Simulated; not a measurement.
# Rb3TlBr6: where the electrons are, part 2 of 2

For Rb3TlBr6 at its listed geometry, this session asks how the density differs from that of free atoms, which states sit where, where a hole goes, where an added electron goes and how the density follows a moved atom.

DFT LDA, scalar-relativistic, plane waves, PAW.

## (5) Removing 0.25 electron a cell

A uniform background keeps the cell neutral, and the atoms stay fixed.

input.yaml reads:

```yaml
crystal:
  lattice:
    - [0.0, 5.93574597, 5.93574597]
    - [5.93574597, 0.0, 5.93574597]
    - [5.93574597, 5.93574597, 0.0]
  atoms:
    - { symbol: Rb, position: [0.75, 0.75, 0.75] }
    - { symbol: Rb, position: [0.25, 0.25, 0.25] }
    - { symbol: Rb, position: [0.5, 0.5, 0.5] }
    - { symbol: Tl, position: [0.0, 0.0, 0.0] }
    - { symbol: Br, position: [0.76877919, 0.23122081, 0.23122081] }
    - { symbol: Br, position: [0.23122081, 0.23122081, 0.76877919] }
    - { symbol: Br, position: [0.23122081, 0.76877919, 0.76877919] }
    - { symbol: Br, position: [0.23122081, 0.76877919, 0.23122081] }
    - { symbol: Br, position: [0.76877919, 0.23122081, 0.76877919] }
    - { symbol: Br, position: [0.76877919, 0.76877919, 0.23122081] }
total_charge: 0.25
basis:
  ecutwfc: 420
  fft_grid_basis: typed
kpoints:
  mp_grid: { grid: [4, 4, 4] }
hamiltonian:
  xc: lda
  pseudopotentials: { kind: paw }
scf:
  occupations: { method: gaussian, width: 0.05 }
output:
  forces: true
  stress: true
  eigenvalues: true
  bader: true
  write_density: true
  volumetric_format: npy
```

Command:

```bash
$ dft run input.yaml --threads 2 --pin off --max-ram 4096MiB --backend cpu --events-out ev --progress --plain --runs-dir out
```

What it wrote:

```text
Warning: RAYON_NUM_THREADS=2 ignored (pool sized by the plan → 2); use --threads N
Engine: dft, aarch64-unknown-linux-gnu
Pseudopotentials: kind: paw
Pseudopotential: Rb, paw, valence charge 9, recommended cutoff 420 eV (normal), Rb.paw
Pseudopotential: Tl, paw, valence charge 13, recommended cutoff 420 eV (normal), Tl.paw
Pseudopotential: Br, paw, valence charge 7, recommended cutoff 420 eV (normal), Br.paw
Functional definition: SPW92
  exchange = slater_x
  correlation = pw_c
Crystal: 10 atoms, lattice volume = 418.269 Å³
Basis set: ecut = 420 eV, 8099 PW (Γ)
Bands: 51, of which v1, the nominal top of the filled ones, is band 41 counted from 1 (40 counted from 0)
Symmetry: 48 space group operations
Space group: Fm-3m (ITA 225), of the structure as read, at distance tolerance 7.5e-5 Å
k-points: 8 of 64
Non-local potential: Rb, projectors of the file, l = 0: 3, l = 1: 2, l = 2: 2
Non-local potential: Tl, projectors of the file, l = 0: 2, l = 1: 2, l = 2: 2, l = 3: 1
Non-local potential: Br, projectors of the file, l = 0: 2, l = 1: 2, l = 2: 2
PAW form: soft (Blöchl's): semilocal exchange-correlation on the pseudo side does not see the compensation charge
PAW frozen core: Rb, regenerated for the run's functional, and the local potential with it (the file was generated under x = pbe(κ = 0.804, μ = 0.2195149727645171), c = pbe(β = 0.06672455060314922))
PAW frozen core: Tl, regenerated for the run's functional, and the local potential with it (the file was generated under x = pbe(κ = 0.804, μ = 0.2195149727645171), c = pbe(β = 0.06672455060314922))
PAW frozen core: Br, regenerated for the run's functional, and the local potential with it (the file was generated under x = pbe(κ = 0.804, μ = 0.2195149727645171), c = pbe(β = 0.06672455060314922))
PAW one-centre angular grid: Rb, 110 points (default); XC on 64 Gauss nodes
PAW one-centre angular grid: Tl, 590 points (default); XC on 64 Gauss nodes
PAW one-centre angular grid: Br, 110 points (default); XC on 64 Gauss nodes
Initial density: superposition of atomic densities (neutral atoms scaled as one to the charged cell's electrons: chi_scale 0, normalization atom), corrected by the library's trained network
Initial wavefunctions: pseudopotential atomic-orbital guess
Functional: x = slater, c = lda
SCF iter   1: F=—  HF=-36833.665522 eV  |F-HF|=—  |Δ(HF+E_count)|=         —  Δρ=4.51e-3  dr2=1.09e-1  ethr=1.77e-3  ⟨swp⟩=8.8  Hψ=2012  notcnv=0  defer=14
preconditioner: auto → LDOS  [metal: Δε(μ)=0.053 eV  Ē_g=11.813 eV  σ=0.050 eV  W_gap=0.44  n_scr=58 (ndim 8)  ℏωp=15.8 eV  f_vac=0.103  D(μ)=6.55/eV (n_scr^D=26)  β→1.0]
SCF iter   2: F=—  HF=-36833.676132 eV  |F-HF|=—  |Δ(HF+E_count)|=   1.06e-2  Δρ=3.06e-3  dr2=1.52e-1  ethr=1.33e-4  ⟨swp⟩=3.9  Hψ=896  notcnv=0  defer=35
SCF iter   3: F=—  HF=-36833.634824 eV  |F-HF|=—  |Δ(HF+E_count)|=   4.13e-2  Δρ=1.05e-3  dr2=1.56e-2  ethr=1.33e-4  ⟨swp⟩=3.4  Hψ=710  notcnv=0  defer=35
SCF iter   4: F=—  HF=-36833.630371 eV  |F-HF|=—  |Δ(HF+E_count)|=   4.45e-3  Δρ=1.77e-4  dr2=2.02e-4  ethr=1.91e-5  ⟨swp⟩=2.0  Hψ=725  notcnv=0  defer=35
SCF iter   5: F=—  HF=-36833.630294 eV  |F-HF|=—  |Δ(HF+E_count)|=   7.73e-5  Δρ=2.92e-5  dr2=5.51e-6  ethr=2.47e-7  ⟨swp⟩=2.0  Hψ=667  notcnv=0  defer=35
SCF iter   6: F=—  HF=-36833.630597 eV  |F-HF|=—  |Δ(HF+E_count)|=   3.03e-4  Δρ=1.13e-5  dr2=4.98e-7  ethr=6.74e-9  ⟨swp⟩=2.0  Hψ=629  notcnv=0  defer=35
SCF iter   7: F=-36833.630597 eV  HF=-36833.630597 eV  |F-HF|=3.31e-9  |Δ(HF+E_count)|=   3.16e-8  Δρ=2.71e-6  dr2=2.82e-8  ethr=1.22e-10  ⟨swp⟩=17.2  Hψ=2527  notcnv=0
SCF 1 converged in 7 iterations: F = -36833.630597 eV  dr2 = 2.82e-8
SCF converged after 7 iterations
Free energy (F): -36833.630597 eV
Harris-Foulkes:  -36833.630597 eV  (|F-HF|=3.31e-9)
Internal energy: -36833.622185 eV  (E = F + TS)
E sigma→0 (E₀):  -36833.626391 eV
Entropy (-TS):   -0.008412 eV (-0.841 meV/atom)
Fermi energy:    0.807626 eV
--- Per-component energies (eV) ---
  E_band       = -543.042598
  E_kinetic    = 1714.971770
  E_local      = -5077.505896  (includes V_loc(G=0)·N_el)
  E_nonlocal   = 1284.040298
  E_hartree    = 1593.526991
  E_xc         = -2175.256919
  E_vxc        = -1171.449447  (∫ρ·V_xc dr)
  E_paw        = -30411.375462  (= ΣΔE_a)
  E_vpaw       = -480.157655  (= ΣTr[D̂ρ^β])
  E_aug_tail   = 0.000028  (compensation charges beyond the density's cutoff)
  E_ewald      = -3763.934280
  E_core_change = 1.911285  (= ΣΔE_core)
  E_smearing   = -0.008412  (= −TS)
  E_closure    = -0.000000  (closes the sum)
  E_deformation_potential = 2.123032  (in the stress; not in F)
  Σ components = -36833.630597   (vs F -36833.630597, Δ=0.00e0)
--- Forces (eV/Å), atoms counted from 1 ---
  atom   1  Rb    -0.00000000     0.00000000     0.00000000
  atom   2  Rb    -0.00000000    -0.00000000     0.00000000
  atom   3  Rb    -0.00000000     0.00000000     0.00000000
  atom   4  Tl    -0.00000000     0.00000000     0.00000000
  atom   5  Br    -0.14660880     0.00000000    -0.00000000
  atom   6  Br    -0.00000000    -0.00000000    -0.14660880
  atom   7  Br     0.14660880     0.00000000     0.00000000
  atom   8  Br    -0.00000000    -0.14660880    -0.00000000
  atom   9  Br     0.00000000     0.14660880     0.00000000
  atom  10  Br     0.00000000     0.00000000     0.14660880
  max |Σ_I F_I| component: 1.11e-16 eV/Å
--- Stress (GPa, compression-positive) ---
       -1.358449      -0.000000       0.000000
        0.000000      -1.358449       0.000000
        0.000000      -0.000000      -1.358449
  P = ⅓ Tr σ = -1.3584 GPa (-13.584 kbar)
--- Band table (eV; the first three rows and the last of 8) ---
  k-point 0: bands = ["-24.5421", "-24.5418", "-23.7109", "-12.4168", "-12.1276", "-12.1276", "-12.0881", "-12.0881", "-12.0881", "-9.0360", "-9.0360", "-9.0360", "-8.9581", "-8.9581", "-8.5883", "-8.5883", "-8.5883", "-8.5821", "-8.5821", "-8.5821", "-7.8881", "-7.8881", "-7.8881", "-4.5536", "-1.2520", "-1.2520", "-1.2520", "-0.5127", "-0.5127", "-0.5127", "0.3094", "0.3094", "0.3094", "0.3338", "0.3338", "0.4244", "0.4244", "0.4244", "0.8176", "0.8176", "0.8176", "2.2995", "4.7353", "6.0419", "6.6060", "6.6060", "6.6060", "6.7982", "6.7982", "7.2334", "7.2334"]
  k-point 1: bands = ["-24.5421", "-24.5418", "-23.7109", "-12.4181", "-12.1525", "-12.1525", "-12.0873", "-12.0613", "-12.0613", "-9.0358", "-9.0358", "-9.0355", "-8.9805", "-8.9805", "-8.5864", "-8.5864", "-8.5841", "-8.5813", "-8.5813", "-8.5793", "-7.9077", "-7.8619", "-7.8619", "-4.4633", "-1.4038", "-1.2765", "-1.2765", "-0.4816", "-0.4316", "-0.4316", "0.1447", "0.1769", "0.1769", "0.3012", "0.3012", "0.3603", "0.5296", "0.5296", "0.7271", "0.7271", "0.7553", "2.6969", "5.0965", "6.2181", "6.4499", "6.8701", "6.8701", "7.0365", "7.0365", "7.4813", "7.4813"]
  k-point 2: bands = ["-24.5419", "-24.5419", "-23.7109", "-12.4193", "-12.1675", "-12.1675", "-12.0864", "-12.0446", "-12.0446", "-9.0357", "-9.0357", "-9.0351", "-9.0018", "-9.0018", "-8.5831", "-8.5831", "-8.5821", "-8.5821", "-8.5785", "-8.5781", "-7.9266", "-7.8365", "-7.8365", "-4.3669", "-1.5592", "-1.3012", "-1.3012", "-0.4069", "-0.2936", "-0.2936", "-0.1227", "-0.0096", "-0.0096", "0.4088", "0.4088", "0.4231", "0.4231", "0.4352", "0.6690", "0.7094", "0.7094", "3.0683", "5.7893", "5.8554", "6.5047", "7.1503", "7.1503", "7.4004", "7.4004", "7.8360", "7.8360"]
  k-point 7: bands = ["-24.5419", "-24.5419", "-23.7109", "-12.3965", "-12.1546", "-12.1520", "-12.0919", "-12.0919", "-12.0555", "-9.0353", "-9.0352", "-9.0352", "-8.9878", "-8.9674", "-8.5813", "-8.5813", "-8.5804", "-8.5796", "-8.5788", "-8.5786", "-7.8869", "-7.8869", "-7.8662", "-4.4312", "-1.3958", "-1.1621", "-1.1621", "-0.4319", "-0.4319", "-0.1102", "0.0174", "0.1186", "0.1186", "0.1316", "0.2504", "0.2504", "0.2716", "0.3680", "0.5078", "0.6408", "0.6408", "2.9169", "6.4573", "6.4573", "6.6275", "7.0047", "7.4724", "7.4724", "7.6679", "8.0235", "8.0235"]
--- Bader charges: 10 sites ---
  site symbol  charge [e]  shift [e]
     0     Rb      0.9004     0.0000
     1     Rb      0.9004     0.0000
     2     Rb      0.7885     0.0000
     3     Tl      1.0160     0.0004
     4     Br     -0.5592     0.0001
     5     Br     -0.5592     0.0001
     6     Br     -0.5592     0.0001
     7     Br     -0.5592     0.0001
     8     Br     -0.5592     0.0001
     9     Br     -0.5592     0.0001
  estimated error of the sums over rays = 4.9e-4 e
```

It took 52 s on 2 threads of Arm Neoverse N1, shared host; peak memory 0.67 GiB.

Change of density for each electron removed.

Density after less before, for each carrier, in a lattice plane of the grid's cell (edges 8.39 and 8.39 Å, at 0.231 of the third edge), which holds Br.

Values in 10⁻³ per Å³, 12 rows by 12 columns:
```
 -1.47  -3.45  -9.37  -8.04  -2.85  -0.99  -2.07  -6.60 -10.22  -4.60  -1.68  -1.21
 -1.35  -2.91  -2.17 -14.87  -7.92  -2.05  -1.51  -6 -14.26  -5.99  -2.15  -1.68
 -1  -3.30  -6.58   2.86  -3.44  -3.78  -1.23  -2.86  -5.09   4.79  -5.99  -4.60
 -2.21  -1.56  -7.89 -15.11  -6.11  -4.12  -1.46  -1.18  -3.39  -5.09 -14.26 -10.22
 -2.84  -0.96  -2.20  -5.93  -6.58  -3.43  -1.40  -0.77  -1.18  -2.86  -6  -6.60
 -1.63  -0.70  -0.58  -1.41  -2.07  -1.65  -1.20  -1.40  -1.46  -1.23  -1.51  -2.07
 -0.65  -0.22   0.03  -0.13  -0.57  -0.87  -1.65  -3.43  -4.12  -3.78  -2.05  -0.99
 -0.79  -0.08  -1.96  -2.53  -0.18  -0.57  -2.07  -6.58  -6.11  -3.44  -7.92  -2.85
 -1.96  -0.32  -1.45  -1.69  -2.53  -0.13  -1.41  -5.93 -15.11   2.86 -14.87  -8.04
 -2.90  -0.78  -0.03  -1.45  -1.96   0.03  -0.58  -2.20  -7.89  -6.58  -2.17  -9.37
 -1.84  -0.99  -0.78  -0.32  -0.08  -0.22  -0.70  -0.96  -1.56  -3.30  -2.91  -3.45
 -0.95  -1.84  -2.90  -1.96  -0.79  -0.65  -1.63  -2.84  -2.21  -1  -1.35  -1.47
```
Columns run along the first of these edges and rows up along the second, over one cell in 12 and 12 even steps from the bottom left corner. Atoms in the plane (fractional): Br at (0.77, 0.23), Br at (0.23, 0.77), Br at (0.77, 0.77).

*On which atoms does the carrier sit?*

- In space (atomic cells sized by Bader volumes, not orbital character) the change of density that the hole brings, screening included, divides as Br about 90 %, Rb about 10 % and Tl little; this need not match the band edge's orbital character.
- Outside the cores it is densest at the edge of the Br core regions.
- There is almost no counter-flow of charge.

## (6) Adding 0.25 electron a cell

A uniform background keeps the cell neutral, and the atoms stay fixed.

input.yaml reads:

```yaml
crystal:
  lattice:
    - [0.0, 5.93574597, 5.93574597]
    - [5.93574597, 0.0, 5.93574597]
    - [5.93574597, 5.93574597, 0.0]
  atoms:
    - { symbol: Rb, position: [0.75, 0.75, 0.75] }
    - { symbol: Rb, position: [0.25, 0.25, 0.25] }
    - { symbol: Rb, position: [0.5, 0.5, 0.5] }
    - { symbol: Tl, position: [0.0, 0.0, 0.0] }
    - { symbol: Br, position: [0.76877919, 0.23122081, 0.23122081] }
    - { symbol: Br, position: [0.23122081, 0.23122081, 0.76877919] }
    - { symbol: Br, position: [0.23122081, 0.76877919, 0.76877919] }
    - { symbol: Br, position: [0.23122081, 0.76877919, 0.23122081] }
    - { symbol: Br, position: [0.76877919, 0.23122081, 0.76877919] }
    - { symbol: Br, position: [0.76877919, 0.76877919, 0.23122081] }
total_charge: -0.25
basis:
  ecutwfc: 420
  fft_grid_basis: typed
kpoints:
  mp_grid: { grid: [4, 4, 4] }
hamiltonian:
  xc: lda
  pseudopotentials: { kind: paw }
scf:
  occupations: { method: gaussian, width: 0.05 }
output:
  forces: true
  stress: true
  eigenvalues: true
  bader: true
  write_density: true
  volumetric_format: npy
```

Command:

```bash
$ dft run input.yaml --threads 2 --pin off --max-ram 4096MiB --backend cpu --events-out ev --progress --plain --runs-dir out
```

What it wrote (excerpt; [...] marks lines left out):

```text
Warning: RAYON_NUM_THREADS=2 ignored (pool sized by the plan → 2); use --threads N
[...]
[... 5 set-up lines as earlier in the session ...]
[...]
Crystal: 10 atoms, lattice volume = 418.269 Å³
Basis set: ecut = 420 eV, 8099 PW (Γ)
Bands: 52, of which v1, the nominal top of the filled ones, is band 41 counted from 1 (40 counted from 0)
[... 2 set-up lines as earlier in the session ...]
k-points: 8 of 64
[...]
SCF iter   1: F=—  HF=-36832.761990 eV  |F-HF|=—  |Δ(HF+E_count)|=         —  Δρ=5.22e-3  dr2=8.40e-2  ethr=1.77e-3  ⟨swp⟩=12.9  Hψ=2317  notcnv=0  defer=3
[...]
  atom   4  Tl     0.00000000     0.00000000    -0.00000000
  atom   5  Br     0.12019239    -0.00000000     0.00000000
  atom   6  Br     0.00000000    -0.00000000     0.12019239
  atom   7  Br    -0.12019239    -0.00000000     0.00000000
  atom   8  Br    -0.00000000     0.12019239    -0.00000000
[...]
--- Stress (GPa, compression-positive) ---
       -1.179491       0.000000       0.000000
        0.000000      -1.179491      -0.000000
        0.000000       0.000000      -1.179491
  P = ⅓ Tr σ = -1.1795 GPa (-11.795 kbar)
--- Band table (eV; the first three rows and the last of 8) ---
[...]
--- Bader charges: 10 sites ---
  site symbol  charge [e]  shift [e]
     0     Rb      0.8921     0.0000
     1     Rb      0.8921     0.0000
     2     Rb      0.7710     0.0000
     3     Tl      0.9449     0.0003
     4     Br     -0.6250     0.0001
     5     Br     -0.6250     0.0001
     6     Br     -0.6250     0.0001
     7     Br     -0.6250     0.0001
     8     Br     -0.6250     0.0001
     9     Br     -0.6250     0.0001
  estimated error of the sums over rays = 4.5e-4 e
```

Run time: 53 s. Hardware: 2 threads of Arm Neoverse N1, shared host; peak memory 0.68 GiB.

Change of density for each electron added.

Density after less before, for each carrier, in a lattice plane of the grid's cell (edges 8.39 and 8.39 Å, at 0.231 of the third edge), which holds Br.

Ten even steps from '0' (-10.50 × 10⁻³ per Å³) to '9' (28.30 × 10⁻³ per Å³):
```
222333333323333333222333
223443333333333334432233
223772123333333212673223
223793013433333420198422
223463245543333455415632
223342035543333456510333
322333224544333344532233
332333333443333333443333
322223333333333333333333
322222233333333333333333
222222222333333444333332
222222222223333455433332
222233322223333455543333
222233332222333324522333
322233333222233310200233
322223333222233332453333
332222233222223334699633
322222222222222333344433
222222222222222222222222
222333322222333332222222
```
Columns run along the first of these edges and rows up along the second, over one cell in 24 and 20 even steps from the bottom left corner. Atoms in the plane (fractional): Br at (0.77, 0.23), Br at (0.23, 0.77), Br at (0.77, 0.77).

*Where does the doped charge go?*

- In space (atomic cells sized by Bader volumes, not orbital character) the change of density that the added electron brings, screening included, divides as Br about 75 %, Tl about 15 % and Rb about 10 %; this need not match the band edge's orbital character.
- Outside the cores it is densest at the edge of the Tl core regions.
- Screening moves a further 0.1 e the other way for each carrier.

## (7) Moving Tl4 by 0.15 Å

The shift is (0.000, 0.150, 0.000) Å; all periodic copies of the atom move with it.

input.yaml reads:

```yaml
crystal:
  lattice:
    - [0.0, 5.93574597, 5.93574597]
    - [5.93574597, 0.0, 5.93574597]
    - [5.93574597, 5.93574597, 0.0]
  atoms:
    - { symbol: Rb, position: [0.75, 0.75, 0.75] }
    - { symbol: Rb, position: [0.25, 0.25, 0.25] }
    - { symbol: Rb, position: [0.5, 0.5, 0.5] }
    - { symbol: Tl, position: [0.0126353116, -0.0126353116, 0.0126353116] }
    - { symbol: Br, position: [0.76877919, 0.23122081, 0.23122081] }
    - { symbol: Br, position: [0.23122081, 0.23122081, 0.76877919] }
    - { symbol: Br, position: [0.23122081, 0.76877919, 0.76877919] }
    - { symbol: Br, position: [0.23122081, 0.76877919, 0.23122081] }
    - { symbol: Br, position: [0.76877919, 0.23122081, 0.76877919] }
    - { symbol: Br, position: [0.76877919, 0.76877919, 0.23122081] }
basis:
  ecutwfc: 420
  fft_grid_basis: typed
kpoints:
  mp_grid: { grid: [4, 4, 4] }
hamiltonian:
  xc: lda
  pseudopotentials: { kind: paw }
scf:
  occupations: { method: gaussian, width: 0.05 }
output:
  forces: true
  stress: true
  eigenvalues: true
  bader: true
  write_density: true
  volumetric_format: npy
```

Command:

```bash
$ dft run input.yaml --threads 2 --pin off --max-ram 4096MiB --backend cpu --events-out ev --progress --plain --runs-dir out
```

What it wrote (excerpt; [...] marks lines left out):

```text
Warning: RAYON_NUM_THREADS=2 ignored (pool sized by the plan → 2); use --threads N
[...]
[... 5 set-up lines as earlier in the session ...]
[...]
Crystal: 10 atoms, lattice volume = 418.269 Å³
Basis set: ecut = 420 eV, 8099 PW (Γ)
Bands: 51, of which v1, the nominal top of the filled ones, is band 41 counted from 1 (40 counted from 0)
Symmetry: 8 space group operations
Space group: I4mm (ITA 107), of the structure as read, at distance tolerance 7.5e-5 Å
k-points: 13 of 64 (time reversal used)
[...]
  atom   4  Tl     0.00000000    -1.10692003     0.00000000
  atom   5  Br    -0.12508954     0.02531745     0.00000000
  atom   6  Br     0.00000000     0.02531745    -0.12508954
  atom   7  Br     0.12508954     0.02531745     0.00000000
  atom   8  Br    -0.00000000     0.52359613     0.00000000
[...]
--- Stress (GPa, compression-positive) ---
       -1.514750      -0.000000       0.000000
       -0.000000      -1.161019       0.000000
        0.000000       0.000000      -1.514750
  P = ⅓ Tr σ = -1.3968 GPa (-13.968 kbar)
--- Band table (eV; the first three rows and the last of 13) ---
[...]
--- Bader charges: 10 sites ---
  site symbol  charge [e]  shift [e]
     0     Rb      0.8965     0.0000
     1     Rb      0.8965     0.0000
     2     Rb      0.7838     0.0000
     3     Tl      1.0066     0.0009
     4     Br     -0.5989     0.0001
     5     Br     -0.5989     0.0001
     6     Br     -0.5989     0.0001
     7     Br     -0.5508     0.0007
     8     Br     -0.6369     0.0000
     9     Br     -0.5989     0.0001
  estimated error of the sums over rays = 2.7e-4 e
```

It took 69 s on 2 threads of Arm Neoverse N1, shared host; peak memory 0.61 GiB.

Change of the density less the rigid motion of the neutral atom's own density.

About 0.18 e is rearranged in the cell. The largest gain outside the cores, 0.02 e/Å³, lies 1.1 Å from a Tl nucleus, and the largest loss, 0.03 e/Å³, at the edge of the Tl core regions.

The force on it changes by 1.11 eV/Å along the move, against it: a stiffness of about 7.4 eV/Å² for this sublattice shift.

## (8) Outcome

This closing draws on all 2 parts.

```
                          quantity                                    value
                   gap on the mesh                                  1.45 eV
                          pressure                                 -1.5 GPa
                     Bader charges  Rb +0.78 to +0.90, Tl +1.01, Br -0.60 e
       the top of the valence band                        Br 4p (over 95 %)
 the bottom of the conduction band            Br 4p (55 %) and Tl 6s (35 %)
stiffness against the shift of Tl4                                7.4 eV/Å²
```

What this shows: In space (atomic cells sized by Bader volumes, not orbital character) the change of density that the hole brings, screening included, divides as Br about 90 %, Rb about 10 % and Tl little; this need not match the band edge's orbital character. In space (atomic cells sized by Bader volumes, not orbital character) the change of density that the added electron brings, screening included, divides as Br about 75 %, Tl about 15 % and Rb about 10 %; this need not match the band edge's orbital character. These runs have no spin-orbit coupling; with Tl it would split and shift bands.

These are semilocal Kohn-Sham gaps, which aren't the measured quantity. In a charged cell the pressure and stress hold a term of the neutralising background, so they aren't those of the solid.
